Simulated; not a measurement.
# CaP2Ru2: bands on a dense mesh

Aim: solve CaP2Ru2 self-consistently, get levels and band slopes on a dense mesh, and map the Fermi surface or, if there is a gap, the valleys at its edges.

Method: DFT PBE, scalar-relativistic, plane waves, PAW; levels and slopes on a dense k mesh at the converged density.

## (1) The structure to begin with

The structure is tetragonal, space group I4/mmm (No. 139). The conventional cell has a = 4.047 Å, b = 4.047 Å, c = 9.927 Å, α = 90.00°, β = 90.00°, γ = 90.00°. Ca (site symmetry 4/mmm) is surrounded by 10 P at 3.16 to 3.62 Å and 8 Ru at 3.20 Å. Around P (site symmetry 4mm) lie 4 Ru at 2.32 Å and 4 Ca at 3.16 Å. Around Ru (site symmetry -4m2) lie 4 P at 2.32 Å.

Coordinates:

```xyz
5
Lattice="-2.0233 2.0233 4.9637 2.0233 -2.0233 4.9637 2.0233 2.0233 -4.9637" Properties=species:S:1:pos:R:3 pbc="T T T"
Ca    0.0000    0.0000    0.0000
P     0.0000    0.0000    6.3109
P     0.0000    0.0000    3.6164
Ru    0.0000    2.0233    2.4818
Ru    2.0233    0.0000    2.4818
```

The structure comes from the Materials Project (structure only) and is not relaxed.

## (2) The run

The input, input.yaml:

```yaml
crystal:
  lattice:
    - [-2.02329769, 2.02329769, 4.96367055]
    - [2.02329769, -2.02329769, 4.96367055]
    - [2.02329769, 2.02329769, -4.96367055]
  atoms:
    - { symbol: Ca, position: [0.0, 0.0, 0.0] }
    - { symbol: P, position: [0.6357114, 0.6357114, 0.0] }
    - { symbol: P, position: [0.3642886, 0.3642886, 0.0] }
    - { symbol: Ru, position: [0.75, 0.25, 0.5] }
    - { symbol: Ru, position: [0.25, 0.75, 0.5] }
basis:
  ecutwfc: 420
kpoints:
  mp_grid: { grid: [14, 14, 14] }
hamiltonian:
  xc: pbe
  pseudopotentials: { kind: paw }
scf:
  occupations: { method: gaussian, width: 0.05 }
output:
  forces: true
  eigenvalues: true
  eigenstates:
    nscf_kmesh: { grid: [24, 24, 24] }
    top_band: c6
    de_dk: true
    localisation: true
  stress: true
checkpoint:
  write: ck
  compress: false
  write_wavefunctions: false
  write_every: 100000
```

Launch:

```
dft run input.yaml --threads 2 --pin off --max-ram 5120MiB --backend cpu --events-out ev --progress --plain --runs-dir out
```

The log of the run:

```text
Warning: RAYON_NUM_THREADS=2 ignored (pool sized by the plan → 2); use --threads N
basis.fft_grid_basis auto: the FFT boxes are laid along the combinations [[1, 0, 1], [0, 1, 1], [0, 0, 1]] of the cell's own vectors, 4.047, 4.047 and 5.729 Å long. The dense box has 30×30×40 points. Along the cell's own vectors, as sized, it would have 40×40×40, 1.78 times as many. Of the 16 symmetry operations that the crystal satisfies within crystal.symmetry.tolerance (time reversal apart; of a slab, those that keep its plane) the dense box along the cell's own vectors carries 16, and the one as laid loses 12 of those. basis.fft_grid_basis: typed keeps the cell's own vectors: state it where this run's energies or levels are differenced outside the engine with another run's, or held beside a run that keeps those vectors.
Engine: dft, aarch64-unknown-linux-gnu
Pseudopotentials: kind: paw
Pseudopotential: Ca, paw, valence charge 10, recommended cutoff 420 eV (normal), Ca.paw
Pseudopotential: P, paw, valence charge 5, recommended cutoff 420 eV (normal), P.paw
Pseudopotential: Ru, paw, valence charge 16, recommended cutoff 420 eV (normal), Ru.paw
Functional definition: PBE
  parameter kappa = 0.804
  parameter beta = 0.06672455060314922
  exchange = pbe_x(kappa = kappa, mu = beta*pi^2/3)
  correlation = pbe_c(beta = beta)
Crystal: 5 atoms, lattice volume = 81.280 Å³
Basis set: ecut = 420 eV, 1621 PW (Γ), FFT grids on a1+a3, a2+a3, a3, exchange–correlation on 60×60×80 points (8 copies of the dense FFT grid, shifted against one another)
Bands: 32, of which v1, the nominal top of the filled ones, is band 26 counted from 1 (25 counted from 0)
Symmetry: 16 space group operations
Space group: I4/mmm (ITA 139), of the structure as read, at distance tolerance 4.3e-5 Å
k-points: 244 of 2744
Non-local potential: Ca, projectors of the file, l = 0: 3, l = 1: 2, l = 2: 2
Non-local potential: P, projectors of the file, l = 0: 2, l = 1: 2, l = 2: 2
Non-local potential: Ru, projectors of the file, l = 0: 3, l = 1: 2, l = 2: 2, l = 3: 1
PAW form: soft (Blöchl's): semilocal exchange-correlation on the pseudo side does not see the compensation charge
PAW one-centre angular grid: Ca, 110 points (default); XC on 64 Gauss nodes
PAW one-centre angular grid: P, 110 points (default); XC on 64 Gauss nodes
PAW one-centre angular grid: Ru, 590 points (default); XC on 64 Gauss nodes
Initial density: superposition of atomic densities (neutral atoms: chi_scale 0, normalization atom), corrected by the library's trained network
Initial wavefunctions: pseudopotential atomic-orbital guess
Functional: x = pbe(κ = 0.804, μ = 0.2195149727645171), c = pbe(β = 0.06672455060314922)
SCF iter   1: F=—  HF=-15090.242966 eV  |F-HF|=—  |Δ(HF+E_count)|=         —  Δρ=4.45e-3  dr2=1.59e-2  ethr=1.77e-3  ⟨swp⟩=7.7  Hψ=37471  notcnv=0  defer=1
preconditioner: auto → Kerker (q_TF=auto, 2.533 Å⁻¹)  [metal: Δε(μ)=0.004 eV  Ē_g=10.075 eV  σ=0.050 eV  W_gap=0.04  n_scr=24 (ndim 8)  ℏωp=24.0 eV  f_vac=0.000  D(μ)=1.60/eV (n_scr^D=10)]
SCF iter   2: F=—  HF=-15090.241623 eV  |F-HF|=—  |Δ(HF+E_count)|=   1.34e-3  Δρ=2.09e-3  dr2=2.71e-3  ethr=3.07e-5  ⟨swp⟩=2.4  Hψ=12929  notcnv=0  defer=86
SCF iter   3: F=—  HF=-15090.241194 eV  |F-HF|=—  |Δ(HF+E_count)|=   4.30e-4  Δρ=6.34e-4  dr2=3.50e-4  ethr=5.21e-6  ⟨swp⟩=2.1  Hψ=10478  notcnv=0  defer=86
SCF iter   4: F=—  HF=-15090.241144 eV  |F-HF|=—  |Δ(HF+E_count)|=   5.02e-5  Δρ=1.34e-4  dr2=1.36e-5  ethr=6.72e-7  ⟨swp⟩=2.0  Hψ=11179  notcnv=0  defer=86
SCF iter   5: F=—  HF=-15090.241143 eV  |F-HF|=—  |Δ(HF+E_count)|=   9.48e-7  Δρ=3.23e-5  dr2=1.15e-6  ethr=2.61e-8  ⟨swp⟩=2.0  Hψ=12944  notcnv=0  defer=86
SCF iter   6: F=—  HF=-15090.241143 eV  |F-HF|=—  |Δ(HF+E_count)|=   5.87e-9  Δρ=7.94e-6  dr2=5.94e-8  ethr=2.22e-9  ⟨swp⟩=2.2  Hψ=10824  notcnv=0  defer=88
SCF iter   7: F=—  HF=-15090.241143 eV  |F-HF|=—  |Δ(HF+E_count)|=   5.63e-9  Δρ=1.87e-6  dr2=2.96e-9  ethr=1.14e-10  ⟨swp⟩=2.0  Hψ=11801  notcnv=0  defer=89
SCF iter   8: F=—  HF=-15090.241143 eV  |F-HF|=—  |Δ(HF+E_count)|=  5.22e-10  Δρ=6.47e-7  dr2=8.11e-10  ethr=5.69e-12  ⟨swp⟩=2.0  Hψ=12623  notcnv=0  defer=89
SCF iter   9: F=—  HF=-15090.241143 eV  |F-HF|=—  |Δ(HF+E_count)|=  1.46e-11  Δρ=2.79e-7  dr2=1.67e-10  ethr=1.56e-12  ⟨swp⟩=2.4  Hψ=10295  notcnv=0  defer=89
SCF iter  10: F=-15090.241143 eV  HF=-15090.241143 eV  |F-HF|=1.82e-12  |Δ(HF+E_count)|=  3.09e-11  Δρ=5.98e-8  dr2=2.35e-12  ethr=1.00e-12  ⟨swp⟩=10.2  Hψ=42374  notcnv=0
SCF 1 converged in 10 iterations: F = -15090.241143 eV  dr2 = 2.35e-12
NSCF: frozen V_eff on 1063 k-points
SCF converged after 10 iterations
Free energy (F): -15090.241143 eV
Harris-Foulkes:  -15090.241143 eV  (|F-HF|=1.82e-12)
Internal energy: -15090.239121 eV  (E = F + TS)
E sigma→0 (E₀):  -15090.240132 eV
Entropy (-TS):   -0.002021 eV (-0.404 meV/atom)
Fermi energy:    14.642282 eV
--- Per-component energies (eV) ---
  E_band       = -384.378552
  E_kinetic    = 1462.624196
  E_local      = -4876.108820  (includes V_loc(G=0)·N_el)
  E_nonlocal   = 818.227059
  E_hartree    = 1757.514195
  E_xc         = -646.876768
  E_vxc        = -778.716396  (∫ρ·V_xc dr)
  E_paw        = -8920.222013  (= ΣΔE_a)
  E_vpaw       = -525.432651  (= ΣTr[D̂ρ^β])
  E_aug_tail   = -0.000367  (compensation charges beyond the density's cutoff)
  E_ewald      = -4685.396602
  E_smearing   = -0.002021  (= −TS)
  E_closure    = 0.000000  (closes the sum)
  Σ components = -15090.241143   (vs F -15090.241143, Δ=0.00e0)
--- Forces (eV/Å), atoms counted from 1 ---
  atom   1  Ca     0.00000000     0.00000000     0.00000000
  atom   2  P      0.00000000    -0.00000000    -0.39674915
  atom   3  P     -0.00000000     0.00000000     0.39674915
  atom   4  Ru     0.00000000     0.00000000     0.00000000
  atom   5  Ru     0.00000000    -0.00000000     0.00000000
  max |Σ_I F_I| component: 1.11e-16 eV/Å
--- Stress (GPa, compression-positive) ---
        2.971763       0.000000       0.000000
        0.000000       2.971763       0.000000
        0.000000       0.000000       1.660531
  P = ⅓ Tr σ = 2.5347 GPa (25.347 kbar)
--- Band table (eV; the first three rows and the last of 244) ---
  k-point 0: bands = ["-58.0430", "-57.9863", "-28.3255", "-28.3255", "-28.0345", "-28.0345", "-27.9682", "-27.8939", "-26.1683", "-7.2223", "-7.2223", "-7.1994", "1.6054", "3.6627", "7.7050", "9.1561", "9.1561", "9.9551", "10.3034", "11.1853", "11.1853", "13.3230", "13.4095", "13.9741", "14.2530", "14.2530", "15.5406", "15.7449", "17.0472", "17.0472", "17.4031", "18.5551"]
  k-point 1: bands = ["-58.0416", "-57.9877", "-28.3278", "-28.3098", "-28.0516", "-28.0329", "-27.9663", "-27.8956", "-26.1679", "-7.2265", "-7.2250", "-7.1988", "1.6749", "3.6875", "7.7816", "9.0346", "9.2098", "10.0656", "10.2474", "11.0477", "11.2947", "13.2453", "13.3922", "13.8229", "14.0787", "14.1476", "15.3856", "15.8209", "16.6651", "17.3505", "17.5704", "18.7196"]
  k-point 2: bands = ["-58.0377", "-57.9916", "-28.3344", "-28.2657", "-28.0994", "-28.0285", "-27.9609", "-27.9005", "-26.1667", "-7.2376", "-7.2327", "-7.1971", "1.8685", "3.7559", "7.9633", "8.8191", "9.3598", "10.1597", "10.3221", "10.6324", "11.5316", "13.0930", "13.2870", "13.4702", "13.6920", "13.8742", "15.0857", "15.9636", "16.1474", "17.9417", "18.0117", "18.8697"]
  k-point 243: bands = ["-58.0430", "-57.9863", "-28.3255", "-28.3255", "-28.0345", "-28.0345", "-27.9713", "-27.8936", "-26.1643", "-7.2203", "-7.2203", "-7.2160", "2.5092", "2.5863", "7.7124", "9.3219", "9.3219", "9.9859", "10.2923", "10.7300", "10.7300", "12.4218", "14.0062", "14.4832", "14.4832", "15.0167", "15.7447", "16.3138", "17.3511", "18.0835", "18.1582", "18.6608"]
--- Fermi surface from the table of eigenstates, both spin states counted (twice the sheets' area in a run without spin) ---
  How far the three rows differ hints at the mesh's error and does not bound it.
  reading                E - E_F (eV)   area (Å⁻²)  resistivity times mean free path along x, y, z (Ω·m²), under one mean free path over the surface
  by tetrahedra                0.0083       16.223  2.2161e-15  2.2161e-15  1.4503e-15
  by the states' slopes        0.0073       16.196  2.2221e-15  2.2221e-15  1.4509e-15
  on every second point        0.0100       15.978  2.2426e-15  2.2426e-15  1.4790e-15
```

Wall time 2.7 min (2 threads of Arm Neoverse N1, shared host); peak memory 1.4 GiB.

## (3) What the table of eigenstates holds

Levels at named points, in eV from the Fermi level, on the 24×24×24 mesh:

| band | Γ | M | X | P | N | lowest | highest |
| --- | --- | --- | --- | --- | --- | --- | --- |
| 24 | -0.68 | -0.17 | -1.49 | -1.17 | -2.52 | -2.52 | -0.17 |
| 25 | -0.40 | -0.17 | -1.16 | -1.17 | -1.61 | -2.12 | -0.17 |
| 26 | -0.40 | 0.37 | -1.11 | -1.13 | -0.78 | -1.29 | 1.19 |
| 27 | 0.89 | 1.09 | -0.84 | -1.13 | 0.89 | -1.13 | 1.42 |
| 28 | 1.09 | 1.66 | 0.54 | 0.52 | 2.06 | 0.52 | 2.37 |

## (4) The Fermi surface

Band 26: one hole pocket centred at M (20 % of the zone); weight Ru (61 %), P (30 %) and Ca (9 %). Band 27: one open electron tube parallel to Γ–M; mean Fermi speed 5.6 × 10⁵ m/s.

The sheets in more detail.

Band 26: 5.2 to 7.8 × 10⁵ m/s over most of the sheet, 6.7 × 10⁵ m/s on average over states. Band 27: 3.5 to 7.5 × 10⁵ m/s over most of the sheet, 5.6 × 10⁵ m/s on average over states.

Closed pockets.

The hole pocket of band 26 at M: about 1.0 Å⁻², so F = ħA/2πe ≈ 11 kT; it holds 0.40 holes per cell.

In a rigid-band picture, lowering the level by 0.25 eV removes 0.35 electrons a cell and raising it adds 0.33; the density of states goes from 1.6 through 1.3 to 1.4 states/eV.

## (5) Outcome

| quantity | value |
| --- | --- |
| bands with resolved sheets at the Fermi level | 2 |
| density of states at the Fermi level | 1.3 states/eV per cell |
| intraband plasma frequencies, principal values in rising order | 3.6, 3.6 and 4.6 eV |

**Reading.** Two bands cross the Fermi level with sheets large enough to resolve; this is a three-dimensional metal. Band 27 adds most to the density of states (0.69 states/eV), with a mean Fermi speed of 5.6 × 10⁵ m/s.
